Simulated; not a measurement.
# Molecular dynamics of Rb2B12H11, charge -1

The input (input.yaml):

```yaml
crystal:
  lattice:
    - [0.0, 5.5335, 5.5335]
    - [5.5335, 0.0, 5.5335]
    - [5.5335, 5.5335, 0.0]
  atoms:
    - { symbol: Rb, position: [0.25, 0.25, 0.25] }
    - { symbol: Rb, position: [0.75, 0.75, 0.75] }
    - { symbol: B, position: [0.208, 0.942, 0.058] }
    - { symbol: B, position: [0.942, 0.208, 0.792] }
    - { symbol: B, position: [0.792, 0.058, 0.942] }
    - { symbol: B, position: [0.058, 0.792, 0.208] }
    - { symbol: B, position: [0.058, 0.208, 0.942] }
    - { symbol: B, position: [0.792, 0.942, 0.208] }
    - { symbol: B, position: [0.942, 0.792, 0.058] }
    - { symbol: B, position: [0.208, 0.058, 0.792] }
    - { symbol: B, position: [0.942, 0.058, 0.208] }
    - { symbol: B, position: [0.208, 0.792, 0.942] }
    - { symbol: B, position: [0.058, 0.942, 0.792] }
    - { symbol: B, position: [0.792, 0.208, 0.058] }
    - { symbol: H, position: [0.348, 0.862, 0.138] }
    - { symbol: H, position: [0.862, 0.348, 0.652] }
    - { symbol: H, position: [0.652, 0.138, 0.862] }
    - { symbol: H, position: [0.138, 0.652, 0.348] }
    - { symbol: H, position: [0.138, 0.348, 0.862] }
    - { symbol: H, position: [0.652, 0.862, 0.348] }
    - { symbol: H, position: [0.862, 0.652, 0.138] }
    - { symbol: H, position: [0.348, 0.138, 0.652] }
    - { symbol: H, position: [0.862, 0.138, 0.348] }
    - { symbol: H, position: [0.348, 0.652, 0.862] }
    - { symbol: H, position: [0.138, 0.862, 0.652] }
total_charge: -1
basis:
  ecutwfc: 420.0
kpoints:
  mp_grid: { grid: [2, 2, 2] }
hamiltonian:
  xc: pbe
  dispersion: d3bj
scf:
  occupations: { method: fermi_dirac, width: 0.05 }
  lower_state_search: "off"
md:
  timestep: 0.75
  n_steps: 150
  ensemble: nve
  temperature: 1000.0
  initial_velocities: maxwell_boltzmann
  seed: 375049
```

Command:

```bash
$ dft run input.yaml --threads 1 --pin off --max-ram 3072MiB --backend cpu --events-out ev --progress --plain --runs-dir out
```

It starts from an unrelaxed structure (largest force component 2.25 eV/Å).

Output, in part (step lines):

```
md step     0: t =     0.00 fs  T =  1000.0 K  F+E_penalty+E_count = -8584.14447637 eV  E_kin = 3.102240 eV  conserved = -8581.04223640 eV  (10 SCF iters)
[... lines left out ...]
```

The steps, from the saved trajectory:

```tsv
time (fs)	T (K)	potential energy less start (eV)	conserved less start (meV/atom)
0.0	1000	0.000	0.00
3.8	955	0.148	0.32
7.5	1244	-0.760	-0.19
11.2	1130	-0.398	0.18
15.0	1011	-0.033	0.09
18.8	872	0.403	0.22
22.5	856	0.451	0.16
26.2	874	0.391	0.02
30.0	793	0.647	0.22
33.8	851	0.460	-0.07
37.5	715	0.890	0.26
41.2	852	0.459	0.04
45.0	973	0.092	0.29
48.8	1249	-0.776	-0.07
52.5	1118	-0.366	-0.01
56.2	788	0.659	0.02
60.0	672	1.023	0.26
63.8	1090	-0.280	-0.04
67.5	1206	-0.634	0.14
71.2	1100	-0.310	0.06
75.0	840	0.497	0.06
78.8	686	0.974	-0.01
82.5	651	1.085	0.16
86.2	765	0.733	0.13
90.0	724	0.863	0.21
93.8	686	0.977	0.11
97.5	828	0.535	0.02
101.2	1103	-0.319	-0.02
105.0	1213	-0.660	0.08
108.8	1071	-0.219	0.06
112.5	800	0.622	0.08
```

All steps were run. The conserved energy stayed within 0.37 meV per atom of its start (net change 0.082 meV per atom), so the integration is sound. A run of 0.11 ps of so small a system gives no equilibrium averages. Limits of this set-up: charged cell in a uniform background, uncorrected.

Mean squared displacements from the first frame to the last, about the centre of mass: Rb 0.05 Å², B 0.06 Å², H 0.15 Å².

Last frame:

```xyz
25
Lattice="0.0000 5.5335 5.5335 5.5335 0.0000 5.5335 5.5335 5.5335 0.0000" Properties=species:S:1:pos:R:3
Rb 2.551 2.654 2.653
Rb 8.213 8.341 8.439
B 5.681 1.547 6.353
B 5.742 9.571 6.362
B 5.457 9.730 4.504
B 5.726 1.520 4.651
B 6.670 5.539 1.390
B 6.625 5.438 9.607
B 4.937 5.741 9.622
B 4.928 5.478 1.540
B 1.648 6.279 5.421
B 9.796 6.549 5.661
B 9.704 4.760 5.596
B 1.672 4.670 5.536
H 5.829 2.636 6.719
H 5.923 8.523 6.922
H 5.516 8.690 3.958
H 5.503 2.533 4.149
H 7.099 5.684 2.581
H 6.957 5.749 8.449
H 4.543 5.965 8.346
H 4.589 5.477 2.611
H 2.840 6.774 5.391
H 8.710 7.010 5.841
H 8.438 4.608 5.505
```

Time of the run: 11 min on 1 thread of Arm Neoverse V2, on a shared host, peak memory 0.64 GiB.
